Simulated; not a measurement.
# EuAl2Si2 (P-3m1): the equilibrium volume, part 2 of 3

At what volume is EuAl2Si2 (P-3m1) free of pressure?

DFT r²SCAN, scalar-relativistic, plane waves, PAW (the target; the first runs use scalar-relativistic PBE).

**3. First run at r²SCAN**

Input file input.yaml:

```yaml
crystal:
  lattice:
    - [4.1986593875, 0.0, 0.0]
    - [-2.0993296938, 3.6361456914, 0.0]
    - [0.0, 0.0, 6.9935744621]
  atoms:
    - { symbol: Eu, position: [0.0, 0.0, 0.0], spin: 7.0 }
    - { symbol: Al, position: [0.3333333333, 0.6666666667, 0.6339325041] }
    - { symbol: Al, position: [0.6666666667, 0.3333333333, 0.3660674959] }
    - { symbol: Si, position: [0.3333333333, 0.6666666667, 0.2654408737] }
    - { symbol: Si, position: [0.6666666667, 0.3333333333, 0.7345591263] }
basis:
  ecutwfc: 500
  ecutrho_ratio: 4
kpoints:
  mp_grid: { grid: [8, 8, 4] }
hamiltonian:
  xc: r2scan
scf:
  occupations: { method: gaussian, width: 0.05 }
output:
  forces: true
  stress: true
  eigenvalues: true
  populations: true
magnetization:
  spin_polarized: true
relax:
  f_tol: 0.02
  max_steps: 40
  cell: { stress_tol: 0.2, fix: [volume] }
```

On the command line:

```
dft run input.yaml --threads 4 --pin off --max-ram 7168MiB --backend cpu --events-out ev --progress --plain --runs-dir out
```

The program printed:

```text
Warning: RAYON_NUM_THREADS=4 ignored (pool sized by the plan → 4); use --threads N
Eu: projections on atomic orbitals take those of the free atom [Kr 4d10] 4f7 5s2 5p6 5d0 6s2, of charge +0.00 (hamiltonian.pseudopotentials.projection_atoms); the dataset's partial waves leave at most 1.0e-3 of an orbital's norm unspanned inside its sphere
Engine: dft, aarch64-unknown-linux-gnu
Pseudopotentials: kind: paw
Pseudopotential: Eu, paw, valence charge 17, recommended cutoff 500 eV (meta_gga), Eu.paw
Pseudopotential: Al, paw, valence charge 3, recommended cutoff 500 eV (meta_gga), Al.paw
Pseudopotential: Si, paw, valence charge 4, recommended cutoff 500 eV (meta_gga), Si.paw
Functional definition: r2SCAN
  parameter k0 = 0.174
  parameter k1 = 0.065
  parameter a1 = 4.9479
  exchange = r2scan_x(k0 = k0, k1 = k1, a1 = a1)
  correlation = r2scan_c
Crystal: 5 atoms, lattice volume = 106.770 Å³
Basis set: ecut = 500 eV, 2719 PW (Γ), exchange–correlation on 128×128×216 points (64 copies of the dense FFT grid, shifted against one another)
Bands: 24, of which v1, the nominal top of the filled ones, is band 16 counted from 1 (15 counted from 0)
Symmetry: 12 space group operations
Space group: P-3m1 (ITA 164), of the structure as read, at distance tolerance 4.7e-5 Å
Magnetic group: BNS 164.85 (UNI 1315), of the structure as read, at distance tolerance 4.7e-5 Å
k-points: 35 of 256
Non-local potential: Eu, projectors of the file, l = 0: 3, l = 1: 2, l = 2: 2, l = 3: 3
Non-local potential: Al, projectors of the file, l = 0: 2, l = 1: 2, l = 2: 1
Non-local potential: Si, projectors of the file, l = 0: 2, l = 1: 2, l = 2: 2
PAW form: soft (Blöchl's): semilocal exchange-correlation on the pseudo side does not see the compensation charge
PAW frozen core: Eu, regenerated for the run's functional (the file was generated under x = pbe(κ = 0.804, μ = 0.2195149727645171), c = pbe(β = 0.06672455060314922))
PAW frozen core: Al, regenerated for the run's functional (the file was generated under x = pbe(κ = 0.804, μ = 0.2195149727645171), c = pbe(β = 0.06672455060314922))
PAW frozen core: Si, regenerated for the run's functional (the file was generated under x = pbe(κ = 0.804, μ = 0.2195149727645171), c = pbe(β = 0.06672455060314922))
PAW one-centre angular grid: Eu, 2702 points (default); XC on 160 Gauss nodes
PAW one-centre angular grid: Al, 302 points (default); XC on 160 Gauss nodes
PAW one-centre angular grid: Si, 302 points (default); XC on 160 Gauss nodes
Initial density: superposition of atomic densities (chi_scale 0.1, normalization cell)
Starting moments: Σ|m| = 7 μB on 1 of 5 sites
Initial wavefunctions: pseudopotential atomic-orbital guess
Functional: x = r2scan, c = r2scan; τ floored in thin density (d = 2e-4 eV/Å³)
SCF iter   1: F=—  HF=-11140.374443 eV  |F-HF|=—  |Δ(HF+E_count)|=         —  Δρ=2.81e-2 (↑2.81e-2 ↓2.12e-2)  dr2=1.68e0  dr2_τ=7.46e-3  dr2_m=3.43e-1  M=6.770 μB ∫|m|=6.954 μB  β_m=1.00  ethr=3.10e-3  ⟨swp⟩=6.8  Hψ=9139  notcnv=0
Mixer restart at iter 1: flushing history
preconditioner: auto → Kerker (q_TF=auto, 2.220 Å⁻¹)  [metal: Δε(μ)=0.008 eV  Ē_g=7.104 eV  σ=0.050 eV  W_gap=0.09  n_scr=22 (ndim 8)  ℏωp=17.2 eV  f_vac=0.000  D(μ)=5.16/eV (n_scr^D=36)]
spin=Collinear: Kerker preconditioning applied to the charge; magnetization (m = ρ↑ − ρ↓) channel mixes plain (no charge-response kernel on spin).
SCF iter   2: F=—  HF=-11140.706369 eV  |F-HF|=—  |Δ(HF+E_count)|=   3.32e-1  Δρ=1.28e-2 (↑1.28e-2 ↓1.27e-2)  dr2=1.01e0  dr2_τ=3.85e-3  dr2_m=2.09e-3  M=6.767 μB ∫|m|=6.990 μB  β_m=1.00  ethr=3.10e-3  ⟨swp⟩=2.9  Hψ=3539  notcnv=0  defer=123  κ⁻¹=1.0e0(r=1)
SCF iter   3: F=—  HF=-11140.879749 eV  |F-HF|=—  |Δ(HF+E_count)|=   1.73e-1  Δρ=8.48e-3 (↑8.48e-3 ↓8.45e-3)  dr2=4.54e-1  dr2_τ=7.69e-4  dr2_m=5.76e-4  M=6.784 μB ∫|m|=7.054 μB  β_m=1.00  ethr=3.10e-3  ⟨swp⟩=3.3  Hψ=2715  notcnv=0  defer=127  κ⁻¹=2.1e-1(r=2)
SCF iter   4: F=—  HF=-11141.122708 eV  |F-HF|=—  |Δ(HF+E_count)|=   2.43e-1  Δρ=3.94e-3 (↑3.94e-3 ↓2.27e-3)  dr2=7.31e-2  dr2_τ=2.21e-4  dr2_m=1.76e-3  M=6.828 μB ∫|m|=7.160 μB  β_m=1.00  ethr=1.46e-3  ⟨swp⟩=3.3  Hψ=3814  notcnv=0  defer=133  κ⁻¹=1.5e-2(r=3)
SCF iter   5: F=—  HF=-11141.135619 eV  |F-HF|=—  |Δ(HF+E_count)|=   1.29e-2  Δρ=3.66e-3 (↑3.66e-3 ↓2.24e-3)  dr2=6.88e-2  dr2_τ=1.10e-4  dr2_m=9.78e-4  M=6.834 μB ∫|m|=7.157 μB  β_m=1.00  ethr=2.36e-4  ⟨swp⟩=1.7  Hψ=2019  notcnv=0  defer=153  κ⁻¹=6.1e-4(r=4)
SCF iter   6: F=—  HF=-11141.182694 eV  |F-HF|=—  |Δ(HF+E_count)|=   4.71e-2  Δρ=1.86e-3 (↑1.19e-3 ↓1.86e-3)  dr2=1.82e-2  dr2_τ=1.40e-4  dr2_m=6.60e-4  M=6.869 μB ∫|m|=7.144 μB  β_m=1.00  ethr=2.22e-4  ⟨swp⟩=3.9  Hψ=3702  notcnv=0  defer=169  κ⁻¹=2.8e-4(r=5)
SCF iter   7: F=—  HF=-11141.185295 eV  |F-HF|=—  |Δ(HF+E_count)|=   2.60e-3  Δρ=1.15e-3 (↑1.15e-3 ↓8.51e-4)  dr2=2.83e-3  dr2_τ=2.35e-5  dr2_m=1.63e-4  M=6.900 μB ∫|m|=7.155 μB  β_m=1.00  ethr=5.87e-5  ⟨swp⟩=3.9  Hψ=4016  notcnv=0  defer=175  κ⁻¹=1.3e-4(r=6)
SCF iter   8: F=—  HF=-11141.188491 eV  |F-HF|=—  |Δ(HF+E_count)|=   3.20e-3  Δρ=5.15e-4 (↑4.99e-4 ↓5.15e-4)  dr2=1.16e-3  dr2_τ=5.84e-6  dr2_m=3.78e-6  M=6.896 μB ∫|m|=7.167 μB  β_m=1.00  ethr=9.13e-6  ⟨swp⟩=2.1  Hψ=3179  notcnv=0  defer=172  κ⁻¹=8.5e-5(r=7)
SCF iter   9: F=—  HF=-11141.189176 eV  |F-HF|=—  |Δ(HF+E_count)|=   6.85e-4  Δρ=4.33e-4 (↑4.33e-4 ↓1.70e-4)  dr2=2.83e-4  dr2_τ=7.51e-7  dr2_m=3.86e-5  M=6.892 μB ∫|m|=7.170 μB  β_m=1.00  ethr=3.74e-6  ⟨swp⟩=2.2  Hψ=2935  notcnv=0  defer=175  κ⁻¹=3.0e-5(r=8)
SCF iter  10: F=—  HF=-11141.189483 eV  |F-HF|=—  |Δ(HF+E_count)|=   3.07e-4  Δρ=1.09e-4 (↑1.09e-4 ↓1.09e-4)  dr2=7.84e-5  dr2_τ=4.27e-7  dr2_m=1.48e-6  M=6.889 μB ∫|m|=7.162 μB  β_m=1.00  ethr=9.13e-7  ⟨swp⟩=2.0  Hψ=3010  notcnv=0  defer=175  κ⁻¹=3.1e-5(r=8)
SCF iter  11: F=—  HF=-11141.189490 eV  |F-HF|=—  |Δ(HF+E_count)|=   6.33e-6  Δρ=7.85e-5 (↑7.85e-5 ↓7.63e-5)  dr2=4.01e-5  dr2_τ=1.62e-7  dr2_m=1.59e-6  M=6.888 μB ∫|m|=7.158 μB  β_m=1.00  ethr=2.53e-7  ⟨swp⟩=2.5  Hψ=2704  notcnv=0  defer=175  κ⁻¹=8.1e-6(r=8)
SCF iter  12: F=—  HF=-11141.189507 eV  |F-HF|=—  |Δ(HF+E_count)|=   1.68e-5  Δρ=1.48e-4 (↑1.48e-4 ↓4.03e-5)  dr2=2.51e-5  dr2_τ=4.17e-8  dr2_m=4.69e-6  M=6.886 μB ∫|m|=7.159 μB  β_m=1.00  ethr=1.29e-7  ⟨swp⟩=2.1  Hψ=2920  notcnv=0  defer=176  κ⁻¹=2.2e-5(r=8)
SCF iter  13: F=—  HF=-11141.189521 eV  |F-HF|=—  |Δ(HF+E_count)|=   1.40e-5  Δρ=2.79e-5 (↑2.79e-5 ↓2.32e-5)  dr2=1.58e-6  dr2_τ=1.44e-8  dr2_m=1.34e-7  M=6.887 μB ∫|m|=7.162 μB  β_m=1.00  ethr=8.09e-8  ⟨swp⟩=2.0  Hψ=2800  notcnv=0  defer=176  κ⁻¹=1.1e-5(r=8)
SCF iter  14: F=—  HF=-11141.189521 eV  |F-HF|=—  |Δ(HF+E_count)|=   1.15e-7  Δρ=1.16e-5 (↑1.16e-5 ↓1.14e-5)  dr2=3.73e-7  dr2_τ=4.62e-9  dr2_m=2.45e-8  M=6.887 μB ∫|m|=7.162 μB  β_m=1.00  ethr=5.09e-9  ⟨swp⟩=2.0  Hψ=2700  notcnv=0  defer=176  κ⁻¹=1.3e-5(r=8)
SCF iter  15: F=—  HF=-11141.189521 eV  |F-HF|=—  |Δ(HF+E_count)|=   3.46e-7  Δρ=6.05e-6 (↑5.57e-6 ↓6.05e-6)  dr2=1.33e-7  dr2_τ=1.77e-9  dr2_m=2.59e-9  M=6.887 μB ∫|m|=7.162 μB  β_m=1.00  ethr=1.20e-9  ⟨swp⟩=2.0  Hψ=2751  notcnv=0  defer=176  κ⁻¹=2.0e-5(r=8)
SCF iter  16: F=-11141.189521 eV  HF=-11141.189521 eV  |F-HF|=1.85e-8  |Δ(HF+E_count)|=   1.08e-7  Δρ=4.33e-6 (↑4.33e-6 ↓2.50e-6)  dr2=4.24e-8  dr2_τ=2.70e-10  dr2_m=6.60e-9  M=6.887 μB ∫|m|=7.161 μB  ethr=3.23e-10  ⟨swp⟩=11.2  Hψ=10114  notcnv=0
SCF 1 converged in 16 iterations: F = -11141.189521 eV  dr2 = 4.24e-8
relax step   1: F+E_penalty+E_count = -11141.18952114 eV  Δ(F+E_penalty+E_count) = +0.000e0 eV  max|allowed force component| = 1.277e-1 eV/Å  Δτ_max = 0.0000 Å  P = -0.122 GPa  Ω = 106.770 Å³  fix = [volume]  reactions: volume -0.122 GPa  (16 SCF iters, dr2 threshold 1.00e-7 eV, accepted)
[... 21 lines left out ...]
relax step   2: F+E_penalty+E_count = -11141.19759028 eV  Δ(F+E_penalty+E_count) = -8.069e-3 eV  max|allowed force component| = 4.059e-2 eV/Å  Δτ_max = 0.0267 Å  P = +0.296 GPa  Ω = 106.770 Å³  fix = [volume]  reactions: volume +0.296 GPa  (13 SCF iters, dr2 threshold 5.00e-7 eV, accepted)
[... 13 lines left out ...]
relax step   3: F+E_penalty+E_count = -11141.19801240 eV  Δ(F+E_penalty+E_count) = -4.221e-4 eV  max|allowed force component| = 2.516e-3 eV/Å  Δτ_max = 0.0049 Å  P = +0.211 GPa  Ω = 106.770 Å³  fix = [volume]  reactions: volume +0.211 GPa  (9 SCF iters, dr2 threshold 1.03e-7 eV, accepted)
[... 14 lines left out ...]
relax step   4: F+E_penalty+E_count = -11141.19803728 eV  Δ(F+E_penalty+E_count) = -2.488e-5 eV  max|allowed force component| = 2.503e-3 eV/Å  Δτ_max = 0.0000 Å  P = +0.212 GPa  Ω = 106.770 Å³  fix = [volume]  reactions: volume +0.212 GPa  stress off target by 1.88e-2 GPa on what of the cell is left free  SCF on the basis re-selected at this cell (its energy is not comparable with the rows above)  (8 SCF iters)
basis re-selected at this cell: Δ(F+E_penalty+E_count) = -2.488e-5 eV, ΔP = +0.001 GPa vs the last step (what re-selecting the basis moved, of the pressure what is left beyond the Pulay correction that the steps carried, after the strain that the cell walked since its last selection, with what the two solves' SCF thresholds leave and, on support functions, any second-order correction that the steps lacked; it is no measure of the basis error at this ecutwfc). This SCF's stress stands 1.88e-2 GPa from its target on what of the cell is left free (relax.cell.stress_tol is 2.00e-1 GPa) and its largest allowed force component is 2.50e-3 eV/Å (relax.f_tol is 2.00e-2 eV/Å): within both
SCF converged after 8 iterations
Stability not checked: this state was not tested for a lower state beside it, because the mixer in use, unlike msr1, does not test its closes by its own steps (another_mixer; see scf.mixing.algorithm and scf.lower_state_search)
Magnetization: 6.8927 μB (18.9464 up, 12.0536 down)
Absolute magnetization: 7.1674 μB (∫|ρ↑−ρ↓|, with the PAW one-centre terms)
Spin contamination: 0.0709 ħ² per cell (⟨S²⟩ above its minimum at these occupations)
Per-site moments (μB) at R_I (Å): [(6.748657543405628, 1.2650608454981833), (-0.008084389538825293, 1.0370227477852065), (-0.008084389538825103, 1.0370227477852065), (-0.03592143205706918, 1.0370227477852065), (-0.03592143205706868, 1.0370227477852065)]
Free energy (F): -11141.198037 eV
Harris-Foulkes:  -11141.198037 eV  (|F-HF|=1.60e-10)
Internal energy: -11141.196319 eV  (E = F + TS)
E sigma→0 (E₀):  -11141.197178 eV
Entropy (-TS):   -0.001718 eV (-0.344 meV/atom)
Fermi energy:    8.353694 eV
--- Per-component energies (eV) ---
  E_band       = -13.351536
  E_kinetic    = 481.570364
  E_local      = -2636.655687  (includes V_loc(G=0)·N_el)
  E_nonlocal   = 536.451270
  E_hartree    = 1101.581495
  E_xc         = -349.211970
  E_vxc        = -389.146202  (∫ρ·V_xc dr)
  E_paw        = -8389.495125  (= ΣΔE_a)
  E_vpaw       = -227.920356  (= ΣTr[D̂ρ^β])
  E_aug_tail   = 0.000008  (compensation charges beyond the density's cutoff)
  E_vtau       = 19.186936  (kinetic-family band-sum trace: ∫τ·v_τ [+ j·A + Jᵃ·Aᵃ] dr)
  E_ewald      = -1885.444336
  E_core_change = 0.007661  (= ΣΔE_core)
  E_smearing   = -0.001718  (= −TS)
  E_closure    = 0.000000  (closes the sum)
  Σ components = -11141.198037   (vs F -11141.198037, Δ=0.00e0)
--- Forces (eV/Å), atoms counted from 1 ---
  atom   1  Eu    -0.00000000     0.00000000     0.00000000
  atom   2  Al    -0.00000000     0.00000000     0.00250301
  atom   3  Al     0.00000000     0.00000000    -0.00250301
  atom   4  Si    -0.00000000    -0.00000000     0.00010310
  atom   5  Si     0.00000000     0.00000000    -0.00010310
  max |Σ_I F_I| component: 2.78e-17 eV/Å
--- Stress (GPa, compression-positive) ---
        0.202188      -0.000000      -0.000000
       -0.000000       0.202188       0.000000
       -0.000000       0.000000       0.230411
  P = ⅓ Tr σ = 0.2116 GPa (2.116 kbar)
--- Band table (eV; the first three rows and the last of 70) ---
  k-point 0 ↑: bands = ["-34.1346", "-12.3938", "-12.2130", "-12.2130", "-2.7566", "-0.2646", "2.9751", "6.5966", "6.5966", "7.6541", "7.6855", "7.6855", "7.9460", "8.0376", "8.0376", "8.1554", "8.4688", "8.9436", "8.9436", "9.2528", "9.8408", "9.9982", "9.9982", "10.7750"]
  k-point 1 ↑: bands = ["-34.1346", "-12.3945", "-12.2130", "-12.2130", "-2.6253", "-0.6550", "3.6691", "6.7117", "6.7117", "7.0355", "7.6091", "7.6091", "7.9249", "8.0429", "8.0429", "8.1350", "8.1554", "8.4930", "8.4930", "8.8874", "9.9680", "9.9680", "10.5863", "11.1306"]
  k-point 2 ↑: bands = ["-34.1346", "-12.3952", "-12.2129", "-12.2129", "-2.4513", "-1.0340", "4.7556", "5.8156", "6.8913", "6.8913", "7.4398", "7.4398", "7.9339", "8.0477", "8.0477", "8.0739", "8.1554", "8.2386", "8.2386", "8.8292", "9.7736", "9.7736", "10.8285", "12.2740"]
  k-point 34 ↓: bands = ["-30.4977", "-9.8382", "-9.7516", "-9.7465", "-0.4316", "0.1514", "2.7676", "3.0971", "4.2473", "5.4908", "6.0688", "6.7006", "9.8485", "10.1976", "11.5159", "12.4259", "12.6301", "13.4767", "13.6805", "13.9571", "14.1870", "14.4169", "14.4493", "14.5075"]
--- Relaxed structure (3 steps of the walk, 3 accepted, 1 SCFs on fresh bases) ---
  F+E_penalty+E_count = -11141.19803728 eV   max|allowed force component| = 2.503e-3 eV/Å   (the final SCF, on the basis selected at the relaxed cell)
  cell:  # Å, volume = 106.7705 Å³
    - [4.1742855384718816, 2.869999201260306e-11, 4.883027222806513e-46]
    - [-2.087142769260796, 3.6150373189523046, 6.150637692988863e-35]
    - [0.0, 1.1829818259798225e-34, 7.075484522829083]
  atoms:
    - { symbol: Eu, position: [-3.4362405861921393e-35, 2.9131436397901007e-35, -3.217223493417518e-86] }
    - { symbol: Al, position: [0.33333333333333337, 0.6666666666666666, 0.6308216376984094] }
    - { symbol: Al, position: [0.6666666666666667, 0.33333333333333326, 0.3691783623015905] }
    - { symbol: Si, position: [0.33333333333333337, 0.6666666666666666, 0.26805371807545053] }
    - { symbol: Si, position: [0.6666666666666667, 0.33333333333333326, 0.7319462819245494] }
--- Löwdin populations: 5 sites ---
  site symbol       q [e]    m [muB]
     0     Eu     16.8522     7.0076
     1     Al      2.6555     0.0072
     2     Al      2.6555     0.0072
     3     Si      4.3463    -0.0697
     4     Si      4.3463    -0.0697
  spilling = 0.004651 (of n_electrons = 31.000000)
```

It took 49 s on 4 threads of Arm Neoverse V1, shared host; peak memory 0.81 GiB.

How the relaxation went:

```tsv
step	energy from step 1 (meV/atom)	largest force component (eV/Å)	pressure (GPa)	volume (Å³/atom)
1	0.0	0.128	-0.12	21.354
2	-1.6	0.041	0.30	21.354
3	-1.7	0.003	0.21	21.354
4	-1.7	0.003	0.21	21.354
```

Step 1 is the start. Step 4 repeats the geometry before it on a plane-wave basis chosen anew for the final cell, which leaves the energy as it was.

Result: volume 21.354 Å³/atom, pressure 0.21 GPa, no gap, spin moments in the atoms' spheres Eu 6.75 μB.

[end of part 2 of 3]
